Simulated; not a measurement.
# GeC+ (quartet): correlated methods under varied settings at distance Ge1–C2 = 1.910 Å

What do other methods and options give for GeC+ (quartet) at this geometry, and how long do they take?

The runs use an electronic-structure code, Gaussian basis; the settings change from run to run.

15 further runs of the same task are left out: 11 that didn't finish, 4 set aside as unsound or not needed.

### 1 The geometry

The geometry derives from a PBE0/def2-TZVP stationary point (not a proven minimum). One bond is set to the value named and the two fragments are kept rigid. No spin-orbit coupling is included. The filled d shell of Ge may be among the frozen orbitals whatever the setting's name suggests; the logs give the count.

2 atoms, charge 1, spin multiplicity 4.

Atoms are counted from 1 here; the program's logs count them from 0.

Bond lengths: Ge1–C2 1.910 Å.

### 2 NEVPT4(SD)(3,5)/cc-pVDZ

Input file in.yaml:

```yaml
crystal:
  periodic: [false, false, false]
  atoms:
    - {symbol: Ge, position_ang: [0.000000, 0.000000, 0.000000]}
    - {symbol: C, position_ang: [0.000000, 0.000000, 1.910400]}
basis:
  gaussian: {orbitals: cc-pVDZ}
total_charge: 1
magnetization: {spin_polarized: false, initial_magnetization: 3}
correlation: {method: fic_nevpt4_sd, electrons: outside_noble_gas, active_space: {window: {electrons: 3, orbitals: 5}}}
```

On the command line:

```sh
$ dft run in.yaml --threads 1 --pin off --events-out ev --progress --plain --max-ram 2393MiB
```

What it wrote:

```text
Functional definition: HF
  name "HF"
  cite "Fock, Z. Phys. 61, 126 (1930) doi:10.1007/BF01340294"
  parent pbe
  exchange = exact_x
  correlation = 0
462 factors; integrals over basis functions are off by at most 7.2e-4 eV
mean field evaluation 1: about -57489.1089 eV, gradient 1.6e1 eV
mean field evaluation 2: about -57489.1115 eV, gradient 1.6e1 eV
mean field evaluation 4: about -57491.0594 eV, gradient 3.0e0 eV
mean field evaluation 8: about -57491.6096 eV, gradient 3.4e-1 eV
mean field -57491.61105059 eV, -2112.7777368955 hartree, gradient 1.2e-6 eV, S^2 3.750000; 0 other end points of the search recorded, 0 dependent functions left out
reference -57491.61105059 eV, -2112.7777368955 hartree; 20, 17 occupied and 21, 24 virtual orbitals, 462 factors
state -57491.85129342 eV, -2112.7865656567 hartree
state -57491.85129342 eV, -2112.7865656567 hartree; corrected -57495.45306150 eV, -2112.9189281925 hartree
Total energy: -57495.45306150 eV, -2112.9189281925 hartree
```

Run time: 1.2 s. Hardware: 1 thread of Arm Neoverse V2, shared host.

From the report: 4 determinants; active occupations 1.00, 0.99, 0.99, 0.01, 0.01.

### 3 CCSD on ROHF/cc-pVDZ

Changes to in.yaml since step 2:

```diff
@@ -9,2 +9,3 @@
 magnetization: {spin_polarized: false, initial_magnetization: 3}
-correlation: {method: fic_nevpt4_sd, electrons: outside_noble_gas, active_space: {window: {electrons: 3, orbitals: 5}}}
+correlation: {method: ccsd, electrons: valence}
+accuracy: high
```

The command is unchanged.

What it wrote, shortened:

```text
Functional definition: HF
  name "HF"
  cite "Fock, Z. Phys. 61, 126 (1930) doi:10.1007/BF01340294"
  parent pbe
[...]
780 factors; integrals over basis functions are off by at most 4.4e-9 eV
[...]
mean field -57491.61114411 eV, -2112.7777403325 hartree, gradient 7.9e-9 eV, S^2 3.750000; 1 other end points of the search recorded, 0 dependent functions left out
[...]
determinant -57491.61114411 eV, -2112.7777403325 hartree, with singles and doubles -57495.93719115 eV, -2112.9367196288 hartree
determinant -57488.15739567 eV, -2112.6508174184 hartree, with singles and doubles -57492.34417778 eV, -2112.8046788229 hartree
10 core orbitals not correlated: weight in the atoms' cores, before any rotation towards them, 1.000 or more for the frozen orbitals, at most 0.000 for the correlated occupied ones
reference -57491.61114411 eV, -2112.7777403325 hartree; 10, 7 occupied and 21, 24 virtual orbitals, 780 factors
second order -3.39522689 eV of doubles, -0.02729014 eV of singles
cycle   1  -4.32523413 eV  change    8.1e-4 eV  update   1.4e-3
[...]
cycle  19  -4.32643270 eV  change  -5.4e-11 eV  update   1.3e-9
Total energy: -57495.93757682 eV, -2112.9367338017 hartree
```

Run time: 2.8 s. Hardware: 1 thread of Arm Neoverse V2, shared host.

From the report: correlation -4.3264 eV; T1 0.036; largest double amplitude 0.08.

### 4 BCCD(T) on UHF/cc-pVDZ

Changes to in.yaml since step 3:

```diff
@@ -8,4 +8,4 @@
 total_charge: 1
-magnetization: {spin_polarized: false, initial_magnetization: 3}
-correlation: {method: ccsd, electrons: valence}
+magnetization: {spin_polarized: true, initial_magnetization: 3}
+correlation: {method: bccd_t, electrons: all}
 accuracy: high
```

Same command.

What it wrote, shortened:

```text
Functional definition: HF
  name "HF"
  cite "Fock, Z. Phys. 61, 126 (1930) doi:10.1007/BF01340294"
  parent pbe
[...]
780 factors; integrals over basis functions are off by at most 4.4e-9 eV
[...]
mean field -57491.65034914 eV, -2112.7791810907 hartree, gradient 2.3e-8 eV, S^2 3.753204; 3 other end points of the search recorded, 0 dependent functions left out
determinant -57491.65034914 eV, -2112.7791810907 hartree, with singles and doubles -57496.20207310 eV, -2112.9464538611 hartree
determinant -57488.38923052 eV, -2112.6593371920 hartree, with singles and doubles -57492.61058491 eV, -2112.8144691045 hartree
reference -57491.65034914 eV, -2112.7791810907 hartree; 20, 17 occupied and 21, 24 virtual orbitals, 780 factors
second order -3.67191217 eV of doubles, -0.00000000 eV of singles
cycle   1  -4.53934293 eV  change    1.2e-2 eV  update   2.0e-2
[...]
cycle  21  -4.52924482 eV  change   -4.2e-9 eV  update   3.8e-9
perturbative correction -0.22539524 eV, -0.0082831225 hartree
Total energy: -57496.40498921 eV, -2112.9539108903 hartree
```

Run time: 10 s. Hardware: 1 thread of Arm Neoverse V2, shared host.

From the report: ⟨S²⟩ of the determinant 3.753 (pure quartet: 3.75); correlation -4.7546 eV; largest double amplitude 0.08.

### 5 CISD/STO-3G

Input file in.yaml:

```yaml
crystal:
  periodic: [false, false, false]
  atoms:
    - {symbol: Ge, position_ang: [0.000000, 0.000000, 0.000000]}
    - {symbol: C, position_ang: [0.000000, 0.000000, 1.910400]}
basis:
  gaussian: {orbitals: STO-3G}
total_charge: 1
magnetization: {spin_polarized: false, initial_magnetization: 3}
correlation: {active_space: {ras: {orbitals: [17, 3, 3], electrons: 37, max_holes: 2, max_particles: 2}, fixed_orbitals: true}}
```

Launched as before.

What it wrote:

```text
Functional definition: HF
  name "HF"
  cite "Fock, Z. Phys. 61, 126 (1930) doi:10.1007/BF01340294"
  parent pbe
  exchange = exact_x
  correlation = 0
235 factors; integrals over basis functions are off by at most 3.4e-5 eV
mean field evaluation 1: about -56836.0951 eV, gradient 1.2e1 eV
mean field evaluation 2: about -56836.1064 eV, gradient 1.2e1 eV
mean field evaluation 4: about -56837.8644 eV, gradient 3.3e0 eV
mean field evaluation 8: about -56838.6174 eV, gradient 1.9e0 eV
mean field evaluation 16: about -56835.3692 eV, gradient 1.8e0 eV
mean field -56838.72215910 eV, -2088.7845126771 hartree, gradient 2.4e-6 eV, S^2 3.750000; 2 other end points of the search recorded, 0 dependent functions left out
reference -56838.72215910 eV, -2088.7845126771 hartree; 20, 17 occupied and 3, 6 virtual orbitals, 235 factors
state -56840.70046023 eV, -2088.8572139029 hartree
Total energy: -56840.70046023 eV, -2088.8572139029 hartree
```

It took 0.96 s on 1 thread of Arm Neoverse V2, shared host.

From the report: 8,893 determinants.

### 6 CCSDT on ROHF/cc-pVDZ

Input file in.yaml:

```yaml
crystal:
  periodic: [false, false, false]
  atoms:
    - {symbol: Ge, position_ang: [0.000000, 0.000000, 0.000000]}
    - {symbol: C, position_ang: [0.000000, 0.000000, 1.910400]}
basis:
  gaussian: {orbitals: cc-pVDZ}
total_charge: 1
magnetization: {spin_polarized: false, initial_magnetization: 3}
correlation: {method: ccsdt, electrons: outside_noble_gas}
output: {forces: true}
```

Launched as before.

What it wrote, shortened:

```text
Functional definition: HF
  name "HF"
  cite "Fock, Z. Phys. 61, 126 (1930) doi:10.1007/BF01340294"
  parent pbe
[...]
775 factors; integrals over basis functions are off by at most 1.5e-7 eV
[...]
mean field -57491.61114396 eV, -2112.7777403268 hartree, gradient 1.2e-6 eV, S^2 3.750000; 1 other end points of the search recorded, 0 dependent functions left out
determinant -57491.61114396 eV, -2112.7777403268 hartree, with singles and doubles -57495.50685934 eV, -2112.9209052266 hartree
determinant -57488.15739553 eV, -2112.6508174130 hartree, with singles and doubles -57491.89521485 eV, -2112.7881797396 hartree
15 core orbitals not correlated: weight in the atoms' cores, before any rotation towards them, 0.999 or more for the frozen orbitals, at most 0.001 for the correlated occupied ones
reference -57491.61114396 eV, -2112.7777403268 hartree; 5, 2 occupied and 21, 24 virtual orbitals, 775 factors
second order -2.97322160 eV of doubles, -0.02642896 eV of singles
cycle   1  -3.52781057 eV  change   -5.3e-1 eV  update   8.8e-2
[...]
cycle  18  -4.10458687 eV  change   -3.2e-7 eV  update   2.8e-7
[...]
Total energy: -57495.71573083 eV, -2112.9285811120 hartree
Atom 0 at     0.000000     0.000000     0.000000 Å, force    -0.000000    -0.000000    -0.537243 eV/Å
Atom 1 at     0.000000     0.000000     1.910400 Å, force    -0.000000    -0.000000     0.537243 eV/Å
Dipole moment:     0.000000     0.000000    -0.081041 e Å
```

Run time: 10 s. Hardware: 1 thread of Arm Neoverse V2, shared host.

From the report: correlation -4.1046 eV; T1 0.061; largest double amplitude 0.11.

### 7 The runs in one table

Where basis and cores are those of an earlier FCI/cc-pVDZ run (-57495.7273 eV), and the state is the same kind, the miss against it is given.

| level | correlated | functions | energy (eV) | from FCI (meV) | time |
| --- | --- | --- | --- | --- | --- |
| NEVPT4(SD)(3,5)/cc-pVDZ | outside noble gas | 41 | -57495.4531 | 274.3 | 1.2 s |
| CCSD on ROHF/cc-pVDZ | valence | 41 | -57495.9376 |  | 2.8 s |
| BCCD(T) on UHF/cc-pVDZ | all | 41 | -57496.4050 |  | 10 s |
| CISD/STO-3G | all | 23 | -56840.7005 |  | 0.96 s |
| CCSDT on ROHF/cc-pVDZ | outside noble gas | 41 | -57495.7157 | 11.6 | 10 s |

### 8 Summary of results

```
quantity                        value
    runs                            5
quickest          CISD/STO-3G, 0.96 s
 slowest  CCSDT on ROHF/cc-pVDZ, 10 s
```

What this shows: Total energies in different bases, with other cores or another treatment of relativity can't be set against each other. CCSDT on ROHF/cc-pVDZ took 10 times as long as CISD/STO-3G; the jobs differ in more than the method. Among the correlated runs with a miss given, it spans +12 to +274 meV.
